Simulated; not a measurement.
# ZnPt3: under pressure, part 3 of 4

This session takes ZnPt3 and sets out to follow cell and modes under pressure.

DFT LDA, scalar-relativistic, plane waves, PAW. The steps go on from the part before.

## 5. The cell under 15 GPa

At a set pressure the run lowers the enthalpy E + PV, so the energy alone may rise along the way.

Contents of input.yaml:

```yaml
crystal:
  lattice:
    - [3.8258257825, 0.0, 0.0]
    - [0.0, 3.8258257825, 0.0]
    - [0.0, 0.0, 3.8258257825]
  atoms:
    - { symbol: Zn, position: [0.0, 0.0, 0.0] }
    - { symbol: Pt, position: [0.0, 0.5, 0.5] }
    - { symbol: Pt, position: [0.5, 0.0, 0.5] }
    - { symbol: Pt, position: [0.5, 0.5, 0.0] }
basis:
  ecutwfc: 420
kpoints:
  mp_grid: { grid: [12, 12, 12] }
hamiltonian:
  xc: lda
scf:
  occupations: { method: fermi_dirac, width: 0.15 }
output:
  forces: true
  stress: true
  eigenvalues: true
relax:
  adjacent_minimum: "off"
  f_tol: 0.001
  max_steps: 60
  cell: { stress_tol: 0.02, p_target: 15.0 }
```

Run with:

```
$ dft run input.yaml --threads 1 --pin off --max-ram 3072MiB --backend cpu --events-out ev --progress --plain --runs-dir out
```

Output:

```text
Warning: RAYON_NUM_THREADS=1 ignored (pool sized by the plan → 1); use --threads N
band count auto-derived: 41 (N_el = 66.0; filled up to band 33; 40 by the electrons, moments and atoms)
Engine: dft, aarch64-unknown-linux-gnu
Pseudopotentials: kind: paw
Pseudopotential: Zn, paw, valence charge 12, recommended cutoff 420 eV (normal), Zn.paw
Pseudopotential: Pt, paw, valence charge 18, recommended cutoff 420 eV (normal), Pt.paw
Functional definition: SPW92
  exchange = slater_x
  correlation = pw_c
Crystal: 4 atoms, lattice volume = 55.998 Å³
Basis set: ecut = 420 eV, 1045 PW (Γ)
Bands: 41, of which v1, the nominal top of the filled ones, is band 33 counted from 1 (32 counted from 0)
Symmetry: 48 space group operations
Space group: Pm-3m (ITA 221), of the structure as read, at distance tolerance 3.8e-5 Å
k-points: 84 of 1728
Non-local potential: Zn, projectors of the file, l = 0: 2, l = 1: 2, l = 2: 3, l = 3: 1
Non-local potential: Pt, projectors of the file, l = 0: 3, l = 1: 2, l = 2: 2, l = 3: 1
PAW form: soft (Blöchl's): semilocal exchange-correlation on the pseudo side does not see the compensation charge
PAW frozen core: Zn, regenerated for the run's functional, and the local potential with it (the file was generated under x = pbe(κ = 0.804, μ = 0.2195149727645171), c = pbe(β = 0.06672455060314922))
PAW frozen core: Pt, regenerated for the run's functional, and the local potential with it (the file was generated under x = pbe(κ = 0.804, μ = 0.2195149727645171), c = pbe(β = 0.06672455060314922))
PAW one-centre angular grid: Zn, 590 points (default); XC on 64 Gauss nodes
PAW one-centre angular grid: Pt, 590 points (default); XC on 64 Gauss nodes
Initial density: superposition of atomic densities (neutral atoms: chi_scale 0, normalization atom), corrected by the library's trained network
Initial wavefunctions: pseudopotential atomic-orbital guess
Functional: x = slater, c = lda
SCF iter   1: F=—  HF=-39982.623740 eV  |F-HF|=—  |Δ(HF+E_count)|=         —  Δρ=8.45e-3  dr2=2.58e-2  ethr=1.77e-3  ⟨swp⟩=5.6  Hψ=12808  notcnv=0  defer=11
preconditioner: auto → Kerker (q_TF=auto, 2.804 Å⁻¹)  [metal: Δε(μ)=0.021 eV  Ē_g=10.942 eV  σ=0.150 eV  W_gap=0.03  n_scr=18 (ndim 8)  ℏωp=32.2 eV  f_vac=0.000  D(μ)=2.91/eV (n_scr^D=26)]
SCF iter   2: F=—  HF=-39982.618963 eV  |F-HF|=—  |Δ(HF+E_count)|=   4.78e-3  Δρ=4.11e-3  dr2=7.44e-3  ethr=3.91e-5  ⟨swp⟩=2.0  Hψ=4889  notcnv=0  defer=9
SCF iter   3: F=—  HF=-39982.617303 eV  |F-HF|=—  |Δ(HF+E_count)|=   1.66e-3  Δρ=1.67e-3  dr2=7.14e-4  ethr=1.13e-5  ⟨swp⟩=2.0  Hψ=4841  notcnv=0  defer=9
SCF iter   4: F=—  HF=-39982.616914 eV  |F-HF|=—  |Δ(HF+E_count)|=   3.89e-4  Δρ=4.08e-4  dr2=1.06e-4  ethr=1.08e-6  ⟨swp⟩=2.0  Hψ=4730  notcnv=0  defer=11
SCF iter   5: F=—  HF=-39982.616883 eV  |F-HF|=—  |Δ(HF+E_count)|=   3.14e-5  Δρ=9.85e-5  dr2=1.23e-5  ethr=1.60e-7  ⟨swp⟩=2.4  Hψ=5741  notcnv=0  defer=11
SCF iter   6: F=—  HF=-39982.616881 eV  |F-HF|=—  |Δ(HF+E_count)|=   1.69e-6  Δρ=2.26e-5  dr2=1.48e-7  ethr=1.86e-8  ⟨swp⟩=2.0  Hψ=4782  notcnv=0  defer=11
SCF iter   7: F=-39982.616881 eV  HF=-39982.616881 eV  |F-HF|=1.38e-8  |Δ(HF+E_count)|=   1.10e-8  Δρ=6.21e-6  dr2=1.94e-8  ethr=1.52e-10  ⟨swp⟩=7.9  Hψ=15291  notcnv=0
SCF 1 converged in 7 iterations: F = -39982.616881 eV  dr2 = 1.94e-8
relax step   1: F+E_penalty+E_count = -39982.61688114 eV  Δ(F+E_penalty+E_count) = +0.000e0 eV  max|allowed force component| = 2.918e-28 eV/Å  Δτ_max = 0.0000 Å  P = +5.011 GPa  Ω = 55.998 Å³  (7 SCF iters, dr2 threshold 1.00e-7 eV, accepted)
Crystal: 4 atoms, lattice volume = 51.892 Å³
Basis set: ecut = 420 eV, 1021 PW (Γ)
Initial density: handed on by an earlier stage of this run
Initial wavefunctions: those handed on with the density
iter 1 solved again at ethr=4.94e-5 eV; its pass at ethr=3.10e-3 eV (dr2=3.26e-2 eV) is discarded
SCF iter   1: F=—  HF=-39982.183200 eV  |F-HF|=—  |Δ(HF+E_count)|=         —  Δρ=7.79e-3  dr2=3.36e-2  ethr=4.94e-5  ⟨swp⟩=1.2  Hψ=15166  notcnv=0
preconditioner: auto → Kerker (q_TF=auto, 2.840 Å⁻¹)  [metal: Δε(μ)=0.027 eV  Ē_g=11.748 eV  σ=0.150 eV  W_gap=0.04  n_scr=18 (ndim 8)  ℏωp=33.4 eV  f_vac=0.000  D(μ)=2.55/eV (n_scr^D=26)]
SCF iter   2: F=—  HF=-39982.176426 eV  |F-HF|=—  |Δ(HF+E_count)|=   6.77e-3  Δρ=4.18e-3  dr2=7.55e-3  ethr=4.94e-5  ⟨swp⟩=2.5  Hψ=5018  notcnv=0
SCF iter   3: F=—  HF=-39982.175071 eV  |F-HF|=—  |Δ(HF+E_count)|=   1.35e-3  Δρ=1.96e-3  dr2=2.24e-3  ethr=1.14e-5  ⟨swp⟩=2.0  Hψ=4364  notcnv=0
SCF iter   4: F=—  HF=-39982.174199 eV  |F-HF|=—  |Δ(HF+E_count)|=   8.72e-4  Δρ=6.79e-4  dr2=2.22e-4  ethr=3.39e-6  ⟨swp⟩=2.0  Hψ=5001  notcnv=0
SCF iter   5: F=—  HF=-39982.174124 eV  |F-HF|=—  |Δ(HF+E_count)|=   7.49e-5  Δρ=1.78e-4  dr2=2.06e-5  ethr=3.37e-7  ⟨swp⟩=2.6  Hψ=6561  notcnv=0
SCF iter   6: F=-39982.174119 eV  HF=-39982.174119 eV  |F-HF|=2.20e-7  |Δ(HF+E_count)|=   5.01e-6  Δρ=2.85e-5  dr2=3.59e-7  ethr=6.06e-10  ⟨swp⟩=5.7  Hψ=17186  notcnv=0
SCF 2 converged in 6 iterations: F = -39982.174119 eV  dr2 = 3.59e-7
relax step   2: F+E_penalty+E_count = -39982.17411906 eV  Δ(F+E_penalty+E_count) = +4.428e-1 eV  max|allowed force component| = 1.023e-28 eV/Å  Δτ_max = 0.0000 Å  P = +31.655 GPa  Ω = 51.892 Å³  energy of the carried Pulay correction = +1.773e-3 eV  (6 SCF iters, dr2 threshold 4.00e-7 eV, rejected (line search))
Crystal: 4 atoms, lattice volume = 54.385 Å³
iter 1 solved again at ethr=1.97e-5 eV; its pass at ethr=3.10e-3 eV (dr2=1.30e-2 eV) is discarded
SCF iter   1: F=—  HF=-39982.526290 eV  |F-HF|=—  |Δ(HF+E_count)|=         —  Δρ=4.74e-3  dr2=1.32e-2  ethr=1.97e-5  ⟨swp⟩=1.6  Hψ=15091  notcnv=0
preconditioner: auto → Kerker (q_TF=auto, 2.818 Å⁻¹)  [metal: Δε(μ)=0.010 eV  Ē_g=11.232 eV  σ=0.150 eV  W_gap=0.02  n_scr=18 (ndim 8)  ℏωp=32.6 eV  f_vac=0.000  D(μ)=2.84/eV (n_scr^D=26)]
SCF iter   2: F=—  HF=-39982.524041 eV  |F-HF|=—  |Δ(HF+E_count)|=   2.25e-3  Δρ=2.71e-3  dr2=4.45e-3  ethr=1.97e-5  ⟨swp⟩=1.0  Hψ=3444  notcnv=0
SCF iter   3: F=—  HF=-39982.523137 eV  |F-HF|=—  |Δ(HF+E_count)|=   9.04e-4  Δρ=1.23e-3  dr2=8.78e-4  ethr=6.75e-6  ⟨swp⟩=2.0  Hψ=4201  notcnv=0
SCF iter   4: F=—  HF=-39982.522762 eV  |F-HF|=—  |Δ(HF+E_count)|=   3.75e-4  Δρ=3.38e-4  dr2=7.26e-5  ethr=1.33e-6  ⟨swp⟩=2.0  Hψ=4970  notcnv=0
SCF iter   5: F=—  HF=-39982.522736 eV  |F-HF|=—  |Δ(HF+E_count)|=   2.55e-5  Δρ=7.60e-5  dr2=2.59e-6  ethr=1.10e-7  ⟨swp⟩=2.0  Hψ=4969  notcnv=0
SCF iter   6: F=—  HF=-39982.522736 eV  |F-HF|=—  |Δ(HF+E_count)|=   3.12e-7  Δρ=1.71e-5  dr2=1.24e-7  ethr=3.92e-9  ⟨swp⟩=2.0  Hψ=4996  notcnv=0
SCF iter   7: F=—  HF=-39982.522736 eV  |F-HF|=—  |Δ(HF+E_count)|=   2.82e-8  Δρ=3.65e-6  dr2=7.49e-9  ethr=1.88e-10  ⟨swp⟩=2.2  Hψ=5135  notcnv=0
SCF iter   8: F=—  HF=-39982.522736 eV  |F-HF|=—  |Δ(HF+E_count)|=  2.98e-10  Δρ=1.56e-6  dr2=1.38e-9  ethr=1.13e-11  ⟨swp⟩=2.0  Hψ=4713  notcnv=0
SCF iter   9: F=—  HF=-39982.522736 eV  |F-HF|=—  |Δ(HF+E_count)|=  4.95e-10  Δρ=2.64e-7  dr2=2.67e-11  ethr=2.09e-12  ⟨swp⟩=2.1  Hψ=4818  notcnv=0
SCF iter  10: F=-39982.522736 eV  HF=-39982.522736 eV  |F-HF|=1.46e-11  |Δ(HF+E_count)|=  1.46e-11  Δρ=6.26e-8  dr2=1.79e-12  ethr=1.00e-12  ⟨swp⟩=5.0  Hψ=14022  notcnv=0
SCF 3 converged in 10 iterations: F = -39982.522736 eV  dr2 = 1.79e-12
relax step   3: F+E_penalty+E_count = -39982.52273604 eV  Δ(F+E_penalty+E_count) = +9.415e-2 eV  max|allowed force component| = 8.776e-30 eV/Å  Δτ_max = 0.0000 Å  P = +14.086 GPa  Ω = 54.385 Å³  energy of the carried Pulay correction = +6.808e-4 eV  (10 SCF iters, accepted)
Crystal: 4 atoms, lattice volume = 54.238 Å³
iter 1 solved again at ethr=6.39e-8 eV; its pass at ethr=3.10e-3 eV (dr2=4.22e-5 eV) is discarded
SCF iter   1: F=—  HF=-39982.509500 eV  |F-HF|=—  |Δ(HF+E_count)|=         —  Δρ=2.78e-4  dr2=4.71e-5  ethr=6.39e-8  ⟨swp⟩=2.0  Hψ=13953  notcnv=0
preconditioner: auto → Kerker (q_TF=auto, 2.819 Å⁻¹)  [metal: Δε(μ)=0.008 eV  Ē_g=11.268 eV  σ=0.150 eV  W_gap=0.01  n_scr=18 (ndim 8)  ℏωp=32.7 eV  f_vac=0.000  D(μ)=2.79/eV (n_scr^D=26)]
SCF iter   2: F=—  HF=-39982.509492 eV  |F-HF|=—  |Δ(HF+E_count)|=   8.16e-6  Δρ=1.57e-4  dr2=1.50e-5  ethr=6.39e-8  ⟨swp⟩=1.0  Hψ=3444  notcnv=0
SCF iter   3: F=—  HF=-39982.509489 eV  |F-HF|=—  |Δ(HF+E_count)|=   3.00e-6  Δρ=7.56e-5  dr2=3.29e-6  ethr=2.28e-8  ⟨swp⟩=2.0  Hψ=4236  notcnv=0
iter 4 did not close the SCF: its close was put off for the readings that it lacked (scf_convergence_deferred on its scf_iter line)
SCF iter   4: F=-39982.509487 eV  HF=-39982.509487 eV  |F-HF|=2.08e-7  |Δ(HF+E_count)|=   1.46e-6  Δρ=1.94e-5  dr2=2.76e-7  ethr=4.99e-9  ⟨swp⟩=2.0  Hψ=5003  notcnv=0
iter 5 did not close the SCF: its close was put off for the readings that it lacked (scf_convergence_deferred on its scf_iter line)
SCF iter   5: F=-39982.509487 eV  HF=-39982.509487 eV  |F-HF|=7.12e-9  |Δ(HF+E_count)|=   8.97e-8  Δρ=5.57e-6  dr2=1.38e-8  ethr=4.19e-10  ⟨swp⟩=2.0  Hψ=4861  notcnv=0
SCF iter   6: F=-39982.509487 eV  HF=-39982.509487 eV  |F-HF|=2.76e-10  |Δ(HF+E_count)|=   3.06e-9  Δρ=1.14e-6  dr2=4.87e-10  ethr=2.09e-11  ⟨swp⟩=1.8  Hψ=9826  notcnv=0
SCF 4 converged in 6 iterations: F = -39982.509487 eV  dr2 = 4.87e-10
relax step   4: F+E_penalty+E_count = -39982.50948707 eV  Δ(F+E_penalty+E_count) = +1.325e-2 eV  max|allowed force component| = 9.664e-30 eV/Å  Δτ_max = 0.0000 Å  P = +14.993 GPa  Ω = 54.238 Å³  energy of the carried Pulay correction = +7.436e-4 eV  (6 SCF iters, dr2 threshold 4.00e-7 eV, accepted)
Initial wavefunctions: pseudopotential atomic-orbital guess (no wavefunctions were taken with the density)
iter 1 solved again at ethr=3.61e-8 eV; its pass at ethr=3.10e-3 eV (dr2=2.39e-5 eV) is discarded
SCF iter   1: F=—  HF=-39982.508709 eV  |F-HF|=—  |Δ(HF+E_count)|=         —  Δρ=6.50e-5  dr2=3.97e-7  ethr=3.61e-8  ⟨swp⟩=3.2  Hψ=21417  notcnv=0
preconditioner: auto → Kerker (q_TF=auto, 2.819 Å⁻¹)  [metal: Δε(μ)=0.009 eV  Ē_g=11.267 eV  σ=0.150 eV  W_gap=0.02  n_scr=18 (ndim 8)  ℏωp=32.7 eV  f_vac=0.000  D(μ)=2.79/eV (n_scr^D=26)]
SCF iter   2: F=—  HF=-39982.508710 eV  |F-HF|=—  |Δ(HF+E_count)|=   1.36e-6  Δρ=4.47e-5  dr2=3.62e-7  ethr=6.02e-10  ⟨swp⟩=2.0  Hψ=5152  notcnv=0
SCF iter   3: F=—  HF=-39982.508710 eV  |F-HF|=—  |Δ(HF+E_count)|=   3.47e-8  Δρ=1.11e-5  dr2=1.70e-8  ethr=5.48e-10  ⟨swp⟩=2.0  Hψ=4163  notcnv=0
SCF iter   4: F=—  HF=-39982.508710 eV  |F-HF|=—  |Δ(HF+E_count)|=   3.30e-8  Δρ=2.41e-6  dr2=3.81e-9  ethr=2.58e-11  ⟨swp⟩=2.0  Hψ=6100  notcnv=0
SCF iter   5: F=—  HF=-39982.508710 eV  |F-HF|=—  |Δ(HF+E_count)|=   1.92e-9  Δρ=6.07e-7  dr2=2.35e-10  ethr=5.77e-12  ⟨swp⟩=2.0  Hψ=4726  notcnv=0
SCF iter   6: F=—  HF=-39982.508710 eV  |F-HF|=—  |Δ(HF+E_count)|=  3.64e-11  Δρ=1.08e-7  dr2=1.08e-11  ethr=1.00e-12  ⟨swp⟩=2.0  Hψ=3942  notcnv=0
SCF iter   7: F=-39982.508710 eV  HF=-39982.508710 eV  |F-HF|=1.46e-11  |Δ(HF+E_count)|=  7.28e-12  Δρ=3.46e-8  dr2=1.18e-12  ethr=1.00e-12  ⟨swp⟩=5.1  Hψ=13105  notcnv=0
SCF 5 converged in 7 iterations: F = -39982.508710 eV  dr2 = 1.18e-12
relax step   5: F+E_penalty+E_count = -39982.50870980 eV  Δ(F+E_penalty+E_count) = +7.773e-4 eV  max|allowed force component| = 9.926e-30 eV/Å  Δτ_max = 0.0000 Å  P = +14.999 GPa  Ω = 54.238 Å³  stress off target by 1.44e-3 GPa  SCF on the basis re-selected at this cell (its energy is not comparable with the rows above)  (7 SCF iters)
basis re-selected at this cell: Δ(F+E_penalty+E_count) = +7.773e-4 eV, ΔP = +0.005 GPa vs the last step (what re-selecting the basis moved, of the pressure what is left beyond the Pulay correction that the steps carried, after the strain that the cell walked since its last selection, with what the two solves' SCF thresholds leave and, on support functions, any second-order correction that the steps lacked; it is no measure of the basis error at this ecutwfc). This SCF's stress stands 1.44e-3 GPa from its target on what of the cell is left free (relax.cell.stress_tol is 2.00e-2 GPa) and its largest allowed force component is 9.93e-30 eV/Å (relax.f_tol is 1.00e-3 eV/Å): within both
SCF converged after 7 iterations
Free energy (F): -39982.508710 eV
Harris-Foulkes:  -39982.508710 eV  (|F-HF|=1.46e-11)
Internal energy: -39982.306593 eV  (E = F + TS)
E sigma→0 (E₀):  -39982.407652 eV
Entropy (-TS):   -0.202116 eV (-50.529 meV/atom)
Fermi energy:    22.595005 eV
--- Per-component energies (eV) ---
  E_band       = -250.082322
  E_kinetic    = 2060.004728
  E_local      = -5619.927190  (includes V_loc(G=0)·N_el)
  E_nonlocal   = 1236.606849
  E_hartree    = 2163.451445
  E_xc         = -923.176417
  E_vxc        = -970.164695  (∫ρ·V_xc dr)
  E_paw        = -29289.683798  (= ΣΔE_a)
  E_vpaw       = -1283.505005  (= ΣTr[D̂ρ^β])
  E_aug_tail   = 0.000107  (compensation charges beyond the density's cutoff)
  E_ewald      = -9612.531067
  E_core_change = 2.948750  (= ΣΔE_core)
  E_smearing   = -0.202116  (= −TS)
  E_closure    = -0.000000  (closes the sum)
  Σ components = -39982.508710   (vs F -39982.508710, Δ=0.00e0)
--- Forces (eV/Å), atoms counted from 1 ---
  atom   1  Zn     0.00000000     0.00000000    -0.00000000
  atom   2  Pt     0.00000000    -0.00000000     0.00000000
  atom   3  Pt     0.00000000     0.00000000    -0.00000000
  atom   4  Pt     0.00000000    -0.00000000     0.00000000
  max |Σ_I F_I| component: 2.76e-29 eV/Å
--- Stress (GPa, compression-positive) ---
       14.998561      -0.000000      -0.000000
       -0.000000      14.998561      -0.000000
        0.000000      -0.000000      14.998561
  P = ⅓ Tr σ = 14.9986 GPa (149.986 kbar)
--- Band table (eV; the first three rows and the last of 84) ---
  k-point 0: bands = ["-76.1319", "-76.0761", "-76.0761", "-30.5103", "-30.5103", "-30.5103", "-30.1864", "-30.1864", "-30.1864", "-30.0396", "-30.0396", "-30.0396", "11.4984", "14.5140", "14.5140", "14.5395", "14.7958", "14.7958", "14.7958", "16.8107", "16.8107", "16.8107", "17.6552", "17.6552", "20.5989", "20.5989", "20.5989", "21.8613", "21.8613", "22.9878", "23.5124", "23.5124", "23.5124", "23.5634", "23.5634", "23.5634", "30.1431", "31.5475", "31.5475", "32.7536", "32.7536"]
  k-point 1: bands = ["-76.1310", "-76.0770", "-76.0761", "-30.5059", "-30.5059", "-30.5029", "-30.1877", "-30.1877", "-30.1868", "-30.0482", "-30.0430", "-30.0430", "11.5953", "14.5415", "14.5569", "14.6082", "14.8186", "14.8310", "14.8310", "16.7978", "16.8418", "16.8418", "17.6057", "17.6946", "20.4459", "20.4459", "20.5656", "21.7341", "21.8573", "22.7915", "22.7915", "22.8894", "23.1637", "23.5127", "24.4015", "24.4015", "30.1180", "31.5191", "31.5279", "32.8519", "32.8519"]
  k-point 2: bands = ["-76.1286", "-76.0794", "-76.0761", "-30.4932", "-30.4932", "-30.4811", "-30.1917", "-30.1917", "-30.1878", "-30.0732", "-30.0521", "-30.0521", "11.8816", "14.6142", "14.6746", "14.8102", "14.8833", "14.9320", "14.9320", "16.7599", "16.9314", "16.9314", "17.4519", "17.8173", "20.0646", "20.0646", "20.4757", "21.3542", "21.8388", "22.1202", "22.1202", "22.2628", "22.6087", "23.5135", "25.3864", "25.3864", "29.5529", "31.4399", "32.3895", "32.9660", "32.9660"]
  k-point 83: bands = ["-76.0945", "-76.0945", "-76.0945", "-30.6973", "-30.4275", "-30.4275", "-30.4275", "-30.0959", "-30.0959", "-30.0248", "-30.0248", "-30.0248", "14.3559", "14.3836", "14.3836", "14.3836", "15.5806", "15.5806", "16.5142", "16.5142", "16.5142", "18.3515", "18.3515", "18.3515", "20.4355", "20.4355", "20.4355", "21.0731", "21.0731", "21.0731", "21.2133", "21.2133", "22.0700", "22.9874", "22.9874", "22.9874", "27.4158", "28.2556", "28.2556", "28.2556", "37.5756"]
--- Relaxed structure (4 steps of the walk, 3 accepted, 1 SCFs on fresh bases) ---
  F+E_penalty+E_count = -39982.50870980 eV   max|allowed force component| = 9.926e-30 eV/Å   (the final SCF, on the basis selected at the relaxed cell)
  cell:  # Å, volume = 54.2381 Å³
    - [3.78531095512993, -1.6049416203226965e-35, -6.419766481290786e-35]
    - [-1.4444474582904269e-34, 3.78531095512993, 1.2839532962581572e-34]
    - [-1.2839532962581572e-34, 1.2839532962581572e-34, 3.78531095512993]
  atoms:
    - { symbol: Zn, position: [-4.7691857370218275e-48, -7.630697179234932e-48, -1.4307557211065497e-47] }
    - { symbol: Pt, position: [-1.6501114767167197e-46, 0.5, 0.5] }
    - { symbol: Pt, position: [0.5, 2.8614618986247047e-47, 0.5] }
    - { symbol: Pt, position: [0.5, 0.5, -6.677902628165351e-48] }
```

It took 47 s on 1 thread of Arm Neoverse V2, shared host; peak memory 0.42 GiB.

Relaxation path:

| step | energy from step 1 (eV/cell) | largest force component (eV/Å) | pressure (GPa) | volume (Å³) |
| --- | --- | --- | --- | --- |
| 1 | 0.0000 | 0.0000 | 5.01 | 56.00 |
| 2 | 0.4428 | 0.0000 | 31.65 | 51.89 |
| 3 | 0.0941 | 0.0000 | 14.09 | 54.38 |
| 4 | 0.1074 | 0.0000 | 14.99 | 54.24 |
| 5 | 0.1082 | 0.0000 | 15.00 | 54.24 |

Step 1 is the start. Step 5 repeats the geometry before it on a plane-wave basis chosen anew for that cell, so its energy need not be comparable with the rows above. Step 2 was tried and not accepted.

«Before» is this run's own start.

|  | before | after | change |
| --- | --- | --- | --- |
| a (Å) | 3.826 | 3.785 | -1.1 % |
| b (Å) | 3.826 | 3.785 | -1.1 % |
| c (Å) | 3.826 | 3.785 | -1.1 % |
| volume (Å³/atom) | 14.00 | 13.56 | -3.1 % |
| shortest distance (Å) | 2.705 | 2.677 | -1.1 % |
| space group (0.01 Å) | Pm-3m | Pm-3m | same |

The run keeps the 48 symmetry operations of the start, so it could not have lowered the symmetry.

## 6. Phonons at Γ at 15 GPa

Contents of input.yaml:

```yaml
crystal:
  lattice:
    - [3.7853109551, 0.0, 0.0]
    - [0.0, 3.7853109551, 0.0]
    - [0.0, 0.0, 3.7853109551]
  atoms:
    - { symbol: Zn, position: [0.0, 0.0, 0.0] }
    - { symbol: Pt, position: [0.0, 0.5, 0.5] }
    - { symbol: Pt, position: [0.5, 0.0, 0.5] }
    - { symbol: Pt, position: [0.5, 0.5, 0.0] }
basis:
  ecutwfc: 420
kpoints:
  mp_grid: { grid: [12, 12, 12] }
hamiltonian:
  xc: lda
scf:
  occupations: { method: fermi_dirac, width: 0.15 }
output:
  eigenvalues: true
phonons:
  method: dfpt
  eigenvectors: true
```

Run with:

```
$ dft run input.yaml --threads 1 --pin off --max-ram 3072MiB --backend cpu --events-out ev --progress --plain --runs-dir out
```

Output, cut to the lines that bear on the results:

```text
Warning: RAYON_NUM_THREADS=1 ignored (pool sized by the plan → 1); use --threads N
band count auto-derived: 41 (N_el = 66.0; filled up to band 33; 40 by the electrons, moments and atoms)
zone centre: on kpoints.mp_grid the ground state, and the responses unless they are solved on pairs of k-points, stand on 343 of the mesh's 1728 k-points, reduced under 8 symmetry operations, with k and −k counted as one. Each operation leaves every solved displacement unchanged or reverses it
[...]
  k mesh reduced under 8 symmetry operations, with k and −k counted as one. Each operation leaves every solved displacement unchanged or reverses it
  ASR residual: 1.708e-4 → 0.000e0 eV/Å²; symmetrization residual: 6.126e-6 eV/Å²
  ASR residual per site (eV/Å²): 1.64e-5 1.71e-4 1.71e-4 1.71e-4
  Γ frequencies (cm⁻¹): 0.00 0.00 0.00 127.21 127.21 127.21 159.19 159.19 159.19 229.45 229.45 229.45
  non-analytic LO–TO correction: not included (Born effective charges unavailable; polar crystals: no LO–TO splitting at Γ)
```

Wall time 4.7 min (1 thread of Arm Neoverse V2, shared host); peak memory 2.2 GiB.

The optical modes at Γ, the three translations left out (i: imaginary):

```
cm⁻¹   meV  modes
 127  15.8      3
 159  19.7      3
 229  28.4      3
```

[end of part 3 of 4]
